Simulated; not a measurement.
# CdSeS4: one candidate of a structure search, part 4 of 4

Aim: relax a trial structure of CdSeS4 and see where it ends.

DFT PBE, scalar-relativistic, plane waves, PAW. Earlier steps stand in the parts before.

### 6 Changing settings: basis.precision f64, ecutrho_ratio 6, eigensolver.kind davidson

Contents of input.yaml:

```yaml
crystal:
  lattice:
    - [4.9790566127, 0.0, 0.0]
    - [-2.4895283063, 4.3119895135, 0.0]
    - [0.0, 0.0, 7.6021010292]
  atoms:
    - { symbol: Cd, position: [0.3333333333, 0.6666666667, 0.0] }
    - { symbol: Se, position: [0.0, 0.0, 0.0] }
    - { symbol: S, position: [0.6666666667, 0.3333333333, 0.0] }
    - { symbol: S, position: [0.9447904368, 0.4723952184, 0.5] }
    - { symbol: S, position: [0.5276047816, 0.4723952184, 0.5] }
    - { symbol: S, position: [0.5276047816, 0.0552095632, 0.5] }
basis:
  ecutwfc: 420
  precision: f64
  ecutrho_ratio: 6
kpoints:
  mp_grid: { grid: [12, 12, 6] }
hamiltonian:
  xc: pbe
scf:
  occupations: { method: gaussian, width: 0.1 }
  eigensolver: { kind: davidson }
output:
  forces: true
  eigenvalues: true
  stress: true
```

Started as:

```
$ dft run input.yaml --threads 1 --pin off --max-ram 2560MiB --backend cpu --events-out ev --progress --plain --runs-dir out
```

Log, shortened:

```text
Warning: RAYON_NUM_THREADS=1 ignored (pool sized by the plan → 1); use --threads N
[...]
Pseudopotentials: kind: paw
Pseudopotential: Cd, paw, valence charge 20, recommended cutoff 420 eV (normal), Cd.paw
Pseudopotential: Se, paw, valence charge 16, recommended cutoff 420 eV (normal), Se.paw
Pseudopotential: S, paw, valence charge 6, recommended cutoff 420 eV (normal), S.paw
Functional definition: PBE
[...]
Crystal: 6 atoms, lattice volume = 163.214 Å³
[...]
  atom   3  S      0.00000000     0.00000000     0.00000000
  atom   4  S     -0.00098137    -0.00056660     0.00000000
  atom   5  S      0.00098137    -0.00056660     0.00000000
  atom   6  S      0.00000000     0.00113319     0.00000000
[...]
--- Stress (GPa, compression-positive) ---
        0.003258      -0.000000       0.000000
       -0.000000       0.003258       0.000000
        0.000000       0.000000       0.007483
  P = ⅓ Tr σ = 0.0047 GPa (0.047 kbar)
--- Band table (eV; the first three rows and the last of 76) ---
[...]
```

Wall time 65 s (1 thread of Arm Neoverse V2, shared host); peak memory 0.58 GiB.

| run | ending | energy change | pressure (GPa) | gap (eV) | force (eV/Å) | cycles | time |
| --- | --- | --- | --- | --- | --- | --- | --- |
| step 5 | converged | 0 | 0.0 | 0.04 | 0.00 | - | 8 min |
| variant | converged | 0.0 meV/atom | 0.0 | 0.04 | 0.00 | 10 | 65 s |

Changing the arithmetic precision, numerical grids and solver hardly moves the energy: 0.0 meV/atom.

### 7 Relaxation repeated from the relaxed cell

Contents of input.yaml:

```yaml
crystal:
  lattice:
    - [4.9790566127, 0.0, 0.0]
    - [-2.4895283063, 4.3119895135, 0.0]
    - [0.0, 0.0, 7.6021010292]
  atoms:
    - { symbol: Cd, position: [0.3333333333, 0.6666666667, 0.0] }
    - { symbol: Se, position: [0.0, 0.0, 0.0] }
    - { symbol: S, position: [0.6666666667, 0.3333333333, 0.0] }
    - { symbol: S, position: [0.9447904368, 0.4723952184, 0.5] }
    - { symbol: S, position: [0.5276047816, 0.4723952184, 0.5] }
    - { symbol: S, position: [0.5276047816, 0.0552095632, 0.5] }
basis:
  ecutwfc: 420
kpoints:
  mp_grid: { grid: [12, 12, 6] }
hamiltonian:
  xc: pbe
scf:
  occupations: { method: gaussian, width: 0.1 }
output:
  forces: true
  stress: true
  eigenvalues: true
  write_density: true
  write_potential: true
  elf: true
  volumetric_format: npy
relax:
  adjacent_minimum: "off"
  f_tol: 0.01
  max_steps: 80
  cell: { stress_tol: 0.05 }
```

Started as:

```
$ dft run input.yaml --threads 1 --pin off --max-ram 2560MiB --backend cpu --events-out ev --progress --plain --runs-dir out
```

Log, shortened:

```text
Warning: RAYON_NUM_THREADS=1 ignored (pool sized by the plan → 1); use --threads N
[...]
[... 5 set-up lines as earlier in the session ...]
[...]
Crystal: 6 atoms, lattice volume = 163.214 Å³
[...]
    - [4.979056612712069, -2.88675166706749e-11, 0.0]
    - [-2.4895283063310343, 4.311989513503982, 0.0]
    - [0.0, 0.0, 7.6021010292]
  atoms:
    - { symbol: Cd, position: [0.33333333333333337, 0.6666666666666667, 0.0] }
    - { symbol: Se, position: [0.0, 0.0, 0.0] }
    - { symbol: S, position: [0.6666666666666666, 0.33333333333333337, 0.0] }
    - { symbol: S, position: [0.9447904368, 0.4723952184, 0.5] }
    - { symbol: S, position: [0.5276047816, 0.47239521840000004, 0.5] }
    - { symbol: S, position: [0.5276047816, 0.055209563200000006, 0.5] }
```

Wall time 77 s (1 thread of Arm Neoverse V2, shared host); peak memory 0.63 GiB.

Step by step:

| step | energy from step 1 (eV/cell) | largest force component (eV/Å) | pressure (GPa) | volume (Å³) |
| --- | --- | --- | --- | --- |
| 1 | 0.0000 | 0.0009 | 0.00 | 163.21 |
| 2 | 0.0000 | 0.0011 | 0.00 | 163.21 |

Step 1 is the start. Step 2 repeats the geometry before it on a plane-wave basis chosen anew for that cell, so its energy need not be comparable with the rows above.

|  | before | after | change |
| --- | --- | --- | --- |
| a (Å) | 4.979 | 4.979 | 0.0 % |
| b (Å) | 4.979 | 4.979 | 0.0 % |
| c (Å) | 7.602 | 7.602 | 0.0 % |
| volume (Å³/atom) | 27.20 | 27.20 | 0.0 % |
| shortest distance (Å) | 2.077 | 2.077 | 0.0 % |
| space group (0.01 Å) | P-6m2 | P-6m2 | same |

The run keeps the 12 symmetry operations of the start, so it could not have lowered the symmetry.

Density in a lattice plane of the grid's cell (edges 4.98 and 4.98 Å, at 0.000 of the third edge), which holds Cd and Se and S.

Ten even steps from ' ' (0.16 e/Å³) to '@' (45.34 e/Å³):
```
++::                                        --++
..                                          ..::
                                                
                  ....                          
              ..::--::..                        
            ..--====--..                        
          ..--==++==::                          
          ..------::..                          
          ........                              
                                                
                                                
                                                
                                                
                                                
                                                
                                                
                                                
..::..                                          
++++--                                        ::
@@**::                                      ::**
```
Columns run along the first of these edges and rows up along the second, over one cell in 24 and 20 even steps from the bottom left corner. Atoms in the plane (fractional): Cd at (0.33, 0.67), Se at (0.00, 0.00), S at (0.67, 0.33).

ELF in the same plane.

Values, 12 rows by 12 columns:
```
0.43 0.72 0.63 0.27 0.15 0.16 0.16 0.15 0.27 0.63 0.72 0.44
0.72 0.63 0.30 0.18 0.34 0.42 0.34 0.18 0.30 0.63 0.72 0.70
0.47 0.27 0.18 0.42 0.66 0.65 0.42 0.18 0.26 0.46 0.53 0.53
0.21 0.15 0.34 0.66 0.90 0.66 0.34 0.16 0.21 0.26 0.27 0.26
0.22 0.16 0.42 0.65 0.66 0.42 0.18 0.24 0.46 0.57 0.57 0.45
0.22 0.16 0.34 0.42 0.34 0.18 0.26 0.64 0.78 0.77 0.79 0.65
0.21 0.15 0.18 0.18 0.16 0.24 0.64 0.77 0.40 0.43 0.80 0.65
0.21 0.27 0.30 0.26 0.21 0.46 0.78 0.40 0.00 0.42 0.79 0.45
0.47 0.63 0.63 0.46 0.26 0.57 0.77 0.43 0.42 0.75 0.56 0.26
0.72 0.72 0.72 0.53 0.27 0.57 0.79 0.80 0.79 0.56 0.28 0.53
0.43 0.44 0.70 0.53 0.26 0.45 0.65 0.65 0.45 0.26 0.53 0.69
0.13 0.43 0.72 0.47 0.21 0.22 0.22 0.21 0.21 0.47 0.72 0.43
```
Columns run along the first of these edges and rows up along the second, over one cell in 12 and 12 even steps from the bottom left corner. Atoms in the plane (fractional): Cd at (0.33, 0.67), Se at (0.00, 0.00), S at (0.67, 0.33).

Both are smooth fields of the valence electrons: close to the nuclei they are not physical.

Outside the cores ELF peaks at 0.98 beside S, off the lines to its neighbours, 0.9 Å from S; 0.89 beside Se, off the lines to its neighbours, 1.0 Å from Se; 0.79 on the S–S line, 0.9 Å from S.

### 8 Results

This closing draws on all 4 parts. Changes of volume or cell count from the first structure of part 1.

| quantity | value |
| --- | --- |
| symmetry at the end (tolerance 0.05 Å) | space group P-6m2 (No. 187) |
| conventional cell | a = 4.979 Å, b = 4.979 Å, c = 7.602 Å, α = 90.00°, β = 90.00°, γ = 120.00° |
| volume | 27.20 Å³/atom |
| energy over the elements | +0.46 eV/atom |
| gap on the mesh | 0.04 eV |

What this shows: The space group P-6m2 (No. 187) is kept, and the volume per atom grows by 13.2 % from the first guess. With a positive formation energy it can't be a ground state. No finished test with a distortion of lower symmetry is shown, so the end may be a saddle point. The final runs have no spin polarisation, so a magnetic state may lie lower. Layers here are held mostly by dispersion, which this level lacks, so their spacing and the stiffness across them are unreliable there.
